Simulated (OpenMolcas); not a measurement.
# A workflow on SnSiH4ClF (SMILES [F][SnH]([SiH3])[Cl]), part 3 of 3

OpenMolcas 26.06. Earlier steps stand in the parts before.

### Step 6. An energy scan at MC-PDFT[tPBE](2,2)/ANO-R1 (sfX2C, RICD fitting) (run 5)

step5.input

```
* ClFH4SiSn MC-PDFT
>>> EXPORT MOLCAS_PRINT=2
>>> COPY $CurrDir/step2.RasOrb $Project.RasOrb
>>> ForEach K in (1, 2, 3, 4, 5, 6, 7, 8, 9)
&gateway
coord
$CurrDir/point$K.xyz
basis
ANO-R1
group
NoSym
ricd
&seward
&rasscf
fileorb
$Project.RasOrb
spin
1
nactel
2 0 0
inactive
46
ras2
2
orblisting
Nothing
&mcpdft
ksdft
T:PBE
>>> EndDo
```

Command:

```console
export MOLCAS_MEM=1860
pymolcas step5.input > step5.log
```

Output:

```text
--- Start Module: gateway ---

                                              &GATEWAY

                       available to each process: 1.9 GB of memory, 1 thread

++    Symmetry information:
      ---------------------

                    Character Table for C1

                             E
                    a        1  x, y, xy, Rz, z, xz, Ry, yz, Rx, I
--

++    Basis set information:
      ----------------------

      Basis set label: F.ANO-R...3S2P1D.

      Electronic valence basis set:
      ------------------
      Associated Effective Charge   9.000000 au
      Associated Actual Charge      9.000000 au
      Nuclear Model: Finite nucleus - Gaussian distribution
        Gaussian exponent, Xi/bohr**(-2):  5.35469E+08

      Shell  nPrim  nBasis  Cartesian Spherical Contaminant
         s      13       3        X
         p       8       2        X
         d       4       1                 X

      Basis set label: SN.ANO-R...6S5P3D1F.

      Electronic valence basis set:
      ------------------
      Associated Effective Charge  50.000000 au
      Associated Actual Charge     50.000000 au
      Nuclear Model: Finite nucleus - Gaussian distribution
        Gaussian exponent, Xi/bohr**(-2):  1.90677E+08

      Shell  nPrim  nBasis  Cartesian Spherical Contaminant
         s      23       6        X
         p      18       5        X
         d      12       3                 X
         f       6       1                 X

      Basis set label: SI.ANO-R...4S3P1D.

      Electronic valence basis set:
      ------------------
      Associated Effective Charge  14.000000 au
      Associated Actual Charge     14.000000 au
      Nuclear Model: Finite nucleus - Gaussian distribution
        Gaussian exponent, Xi/bohr**(-2):  4.34677E+08

      Shell  nPrim  nBasis  Cartesian Spherical Contaminant
         s      16       4        X
         p      11       3        X
         d       7       1                 X

      Basis set label: CL.ANO-R...4S3P1D.

      Electronic valence basis set:
      ------------------
      Associated Effective Charge  17.000000 au
      Associated Actual Charge     17.000000 au
      Nuclear Model: Finite nucleus - Gaussian distribution
        Gaussian exponent, Xi/bohr**(-2):  3.84638E+08

      Shell  nPrim  nBasis  Cartesian Spherical Contaminant
         s      17       4        X
         p      11       3        X
         d       7       1                 X

      Basis set label: H.ANO-R...2S1P.

      Electronic valence basis set:
      ------------------
      Associated Effective Charge   1.000000 au
      Associated Actual Charge      1.000000 au
      Nuclear Model: Finite nucleus - Gaussian distribution
        Gaussian exponent, Xi/bohr**(-2):  2.12482E+09

      Shell  nPrim  nBasis  Cartesian Spherical Contaminant
         s       7       2        X
         p       4       1        X
--

++    Molecular structure info:
      -------------------------

                    ************************************************
                    **** Cartesian Coordinates / bohr, angstrom ****
                    ************************************************

     Center  Label                x              y              z                     x              y              z
        1      F1              -3.851351       2.006581       0.442014             -2.038047       1.061837       0.233904
        2      SN2             -0.689272       1.130882      -1.117765             -0.364747       0.598437      -0.591496
        3      SI3              1.459624      -1.343028       1.754800              0.772400      -0.710700       0.928600
[... 4 lines of this table left out ...]
        8      H8              -0.198232      -3.503552       2.401653             -0.104900      -1.854000       1.270900

                    ***************************************
                    *    InterNuclear Distances / bohr    *
                    ***************************************

               1 F1            2 SN2           3 SI3           4 CL4           5 H5            6 H6
    1 F1       0.000000
    2 SN2      3.632975        0.000000
    3 SI3      6.414807        4.357708        0.000000
    4 CL4      6.345168        4.396318        7.101890        0.000000
    5 H5       5.416460        3.218089        6.740702        6.151103        0.000000
    6 H6       7.121667        5.889686        2.803165        9.524903        7.538822        0.000000
    7 H7       8.765803        5.862903        2.802815        7.653933        7.589545        4.605278
    8 H8       6.895435        5.839983        2.799066        7.432809        8.815066        4.621334

               7 H7            8 H8
    7 H7       0.000000
    8 H8       4.617878        0.000000

                    *******************************************
                    *    InterNuclear Distances / angstrom    *
                    *******************************************

               1 F1            2 SN2           3 SI3           4 CL4           5 H5            6 H6
    1 F1       0.000000
    2 SN2      1.922487        0.000000
    3 SI3      3.394570        2.306000        0.000000
    4 CL4      3.357718        2.326431        3.758158        0.000000
    5 H5       2.866267        1.702939        3.567026        3.255024        0.000000
    6 H6       3.768624        3.116687        1.483371        5.040362        3.989373        0.000000
    7 H7       4.638663        3.102515        1.483186        4.050287        4.016214        2.437008
    8 H8       3.648907        3.090386        1.481202        3.933273        4.664732        2.445505

[... 151 lines left out ...]
      Convergence after 14 iterations
[... 12 lines left out ...]
      conf/sym  11     Coeff  Weight
[... 14 lines left out ...]
      RASSCF energy for state  1                  -7026.23840440
[... 42 lines left out ...]
      Dipole Moment (debye):
[... 137 lines left out ...]
      Wave function energy weight                0.00
[... 279 lines left out ...]
      Nuclear repulsion energy =  607.22092681
[... 90 lines left out ...]
      printout of CI-coefficients larger than  0.05 for root  1
[... 9 lines left out ...]
      *                                                    Final results                                                     *
[... 19 lines left out ...]
::    RASSCF root number  1 Total energy:  -7026.26049877
[... 111 lines left out ...]
      Spin density orbitals for root   1 are written to the SPDORB.1 file
[... 117 lines left out ...]
      Total MCPDFT energy for state   1                                 -7029.84069464
[... 297 lines left out ...]
      Convergence after 10 iterations
[... 12 lines left out ...]
      conf/sym  11     Coeff  Weight
[... 14 lines left out ...]
      RASSCF energy for state  1                  -7026.25660375
[... 42 lines left out ...]
      Dipole Moment (debye):
[... 137 lines left out ...]
      Wave function energy weight                0.00
[... 279 lines left out ...]
      Nuclear repulsion energy =  566.99253877
[... 90 lines left out ...]
      printout of CI-coefficients larger than  0.05 for root  1
[... 9 lines left out ...]
      *                                                    Final results                                                     *
[... 19 lines left out ...]
::    RASSCF root number  1 Total energy:  -7026.23375285
[... 111 lines left out ...]
      Spin density orbitals for root   1 are written to the SPDORB.1 file
[... 117 lines left out ...]
      Total MCPDFT energy for state   1                                 -7029.80837885
[... 297 lines left out ...]
      Convergence after 10 iterations
[... 12 lines left out ...]
      conf/sym  11     Coeff  Weight
[... 14 lines left out ...]
      RASSCF energy for state  1                  -7026.20238540
[... 42 lines left out ...]
      Dipole Moment (debye):
[... 137 lines left out ...]
      Wave function energy weight                0.00
[... 279 lines left out ...]
      Nuclear repulsion energy =  521.69690216
[... 90 lines left out ...]
      printout of CI-coefficients larger than  0.05 for root  1
[... 9 lines left out ...]
      *                                                    Final results                                                     *
[... 19 lines left out ...]
::    RASSCF root number  1 Total energy:  -7026.18004149
[... 111 lines left out ...]
      Spin density orbitals for root   1 are written to the SPDORB.1 file
[... 117 lines left out ...]
      Total MCPDFT energy for state   1                                 -7029.74662949
[... 297 lines left out ...]
      Convergence after  9 iterations
[... 12 lines left out ...]
      conf/sym  11     Coeff  Weight
[... 14 lines left out ...]
      RASSCF energy for state  1                  -7026.17188735
[... 42 lines left out ...]
      Dipole Moment (debye):
[... 137 lines left out ...]
      Wave function energy weight                0.00
[... 279 lines left out ...]
      Nuclear repulsion energy =  482.53471745
[... 90 lines left out ...]
      printout of CI-coefficients larger than  0.05 for root  1
[... 9 lines left out ...]
      *                                                    Final results                                                     *
[... 19 lines left out ...]
::    RASSCF root number  1 Total energy:  -7026.17008798
[... 110 lines left out ...]
      Spin density orbitals for root   1 are written to the SPDORB.1 file
[... 117 lines left out ...]
      Total MCPDFT energy for state   1                                 -7029.73404473
[... 297 lines left out ...]
      Convergence after  9 iterations
[... 12 lines left out ...]
      conf/sym  11     Coeff  Weight
[... 14 lines left out ...]
      RASSCF energy for state  1                  -7026.16981403
[... 42 lines left out ...]
      Dipole Moment (debye):
[... 53 lines left out ...]
      NBO located      1.000 non-bonded electrons on atom SN2
      NBO located      1.000 non-bonded electrons on atom SN2
      NBO located      1.000 non-bonded electrons on atom SN2
      NBO located      1.000 non-bonded electrons on atom SN2
      NBO located      1.000 non-bonded electrons on atom SN2
      NBO located      1.000 non-bonded electrons on atom SN2
      NBO located      1.000 non-bonded electrons on atom SN2
      NBO located      1.000 non-bonded electrons on atom SN2
      NBO located      1.000 non-bonded electrons on atom SN2
      NBO located      1.000 non-bonded electrons on atom SN2
      NBO located      0.981 non-bonded electrons on atom SI3
      NBO located      0.999 non-bonded electrons on atom SI3
      NBO located      1.000 non-bonded electrons on atom SI3
      NBO located      1.000 non-bonded electrons on atom SI3
      NBO located      0.991 non-bonded electrons on atom SI3
      NBO located      0.999 non-bonded electrons on atom CL4
      NBO located      1.000 non-bonded electrons on atom CL4
      NBO located      1.000 non-bonded electrons on atom CL4
      NBO located      1.000 non-bonded electrons on atom CL4
      NBO located      1.000 non-bonded electrons on atom CL4
      The remaining   11.787 electrons are to be considered as diffuse
--

--

      Average orbitals are written to the RASORB file
      Natural orbitals for root   1 are written to the RASORB.1 file
      Spin density orbitals for root   1 are written to the SPDORB.1 file

--- Stop Module: rasscf /rc=_RC_ALL_IS_WELL_ ---
--- Module rasscf spent 5 seconds ---

--- Start Module: mcpdft ---

                                              &MCPDFT

                       available to each process: 1.9 GB of memory, 1 thread

 ###############################################################################
 ###    WARNING: Deprecation warning: KSDF should be replaced                ###
 ###    with FUNC keyword                                                    ###
 ###############################################################################

++    Wave function specifications:
      -----------------------------

      Number of closed shell electrons          92
      Number of electrons in active shells       2
      Max number of holes in RAS1 space          0
      Max nr of electrons in RAS3 space          0
      Number of inactive orbitals               46
      Number of active orbitals                  2
      Number of secondary orbitals              65
      Spin quantum number                      0.0
      State symmetry                             1
      Number of CSFs                             3
      Number of RASSCF root(s) available         1
--

++    Orbital specifications:
      -----------------------

      Symmetry species                           1
                                                 a
      Frozen orbitals                            0
      Inactive orbitals                         46
      Active orbitals                            2
      RAS1 orbitals                              0
      RAS2 orbitals                              2
      RAS3 orbitals                              0
      Secondary orbitals                        65
      Deleted orbitals                           0
      Number of basis functions                113
--

++    MCPDFT specifications:
      ----------------------

      Cholesky decomposition                     On
      Type of calculation                        MC-PDFT
      On-Top Functional                          T:PBE
      Exchange scaling factor                    1.00
      Correlation scaling factor                 1.00
      Wave function energy weight                0.00
--

      Numerical integration parameters
      --------------------------------
      Radial quadrature type:                         MHL
      Size of radial grid:                            75
      Lebedev angular grid:                           29
      Angular grid pruned with the crowding factor:  3.00E+00
                                 and fading factor:  6.00E+00
      Screening threshold for integral computation:   1.00E-11
      Radial quadrature accuracy:                     1.00E-25
      Maximum batch size:                             128
      AO values are stored on disk

++    DFT functional specifications:
      ------------------------------
      Using Libxc version: 6.2.2
      Please cite the following reference:
      S. Lehtola, C. Steigemann, M. J.T. Oliveira, and M. A.L. Marques.,  SoftwareX 7, 1–5 (2018) doi:10.1016/j.softx.2017.11.002

      * Perdew, Burke & Ernzerhof
        - J. P. Perdew, K. Burke, and M. Ernzerhof.,  Phys. Rev. Lett. 77, 3865 (1996) doi:10.1103/PhysRevLett.77.3865
        - J. P. Perdew, K. Burke, and M. Ernzerhof.,  Phys. Rev. Lett. 78, 1396 (1997) doi:10.1103/PhysRevLett.78.1396
      * Perdew, Burke & Ernzerhof
        - J. P. Perdew, K. Burke, and M. Ernzerhof.,  Phys. Rev. Lett. 77, 3865 (1996) doi:10.1103/PhysRevLett.77.3865
        - J. P. Perdew, K. Burke, and M. Ernzerhof.,  Phys. Rev. Lett. 78, 1396 (1997) doi:10.1103/PhysRevLett.78.1396
--
   File JOBOLD not found -- use JOBIPH.
      The MO-coefficients are taken from the file:
      JOBIPH
 Reference MC-SCF energies taken from JOBIPH

++    MC-PDFT RESULTS, STATE 0001
      ---------------------------

      MCSCF reference energy                                            -7026.16981403

      Integrated total density:                                                 94.000
      Integrated alpha density before functional transformation:                47.000
      Integrated  beta density before functional transformation:                47.000
      Integrated alpha density  after functional transformation:                47.999
      Integrated  beta density  after functional transformation:                46.001
      Integrated alpha tau     before functional transformation:                 0.000
      Integrated  beta tau     before functional transformation:                 0.000
      Integrated alpha tau      after functional transformation:                 0.000
      Integrated  beta tau      after functional transformation:                 0.000
      NOTE:
      Densities after transformation are intermediate quantities
      and should not be interpreted as real spin densities

      Exchange energy scaling factor                                          1.000000
      Correlation energy scaling factor                                       1.000000

      Integrated alpha exchange energy                                     -111.951547
      Integrated beta  exchange energy                                     -111.182809
      Integrated  correlation   energy                                       -4.251200

      Nuclear Repulsion energy                                            462.60703182
      CASSCF contribution energy                                        -6802.34835744
      On-top energy                                                      -227.38555601

      Total MCPDFT energy for state   1                                 -7029.73391345
--

::    MCPDFT root number  1 Total energy:  -7029.73391345

--- Stop Module: mcpdft /rc=_RC_ALL_IS_WELL_ ---
--- Module mcpdft spent 1 second ---

>>> END FOREACH

.##################.
.# Happy landing! #.
.##################.

    Timing: Wall=178.46 User=167.23 System=11.09
```

It took 3 min on 1 thread of Arm Neoverse V2, shared host; peak memory 0.27 GiB.

The scan, from its lowest point:

```csv
Si3–Sn2 (Å),energy (kJ/mol)
2.306,41.3
2.562,0.0
2.818,18.3
3.203,84.8
3.715,175.9
4.356,247.0
5.124,274.8
6.149,280.0
7.687,280.4
```

### Step 7. Summary of results

What follows sums up all 3 parts.

| quantity | value |
| --- | --- |
| run 1, HF/ANO-R0: total energy | -7025.59719 Eh |
| run 1, HF/ANO-R0: dipole moment | 0.60 D |
| run 1, HF/ANO-R0: HOMO energy | -11.38 eV |
| run 1, HF/ANO-R0: LUMO energy | 0.77 eV |
| run 1, HF/ANO-R0: HOMO–LUMO gap | 12.15 eV |
| run 2, CASSCF(2,2)/ANO-R1: total energy | -7026.26050 Eh |
| run 2, CASSCF(2,2)/ANO-R1: dipole moment (CASSCF density) | 4.25 D |
| run 3, CASPT2(2,2)/ANO-R1: lowest energy of the scan | -7027.09799 Eh |
| run 4, SC-NEVPT2(2,2)/ANO-R1: lowest energy of the scan | -7027.09419 Eh |
| run 5, MC-PDFT[tPBE](2,2)/ANO-R1: lowest energy of the scan | -7029.84069 Eh |

What this shows: Mulliken charges (run 1, HF/ANO-R0) run from -0.29 on F1 to +0.92 on Sn2.
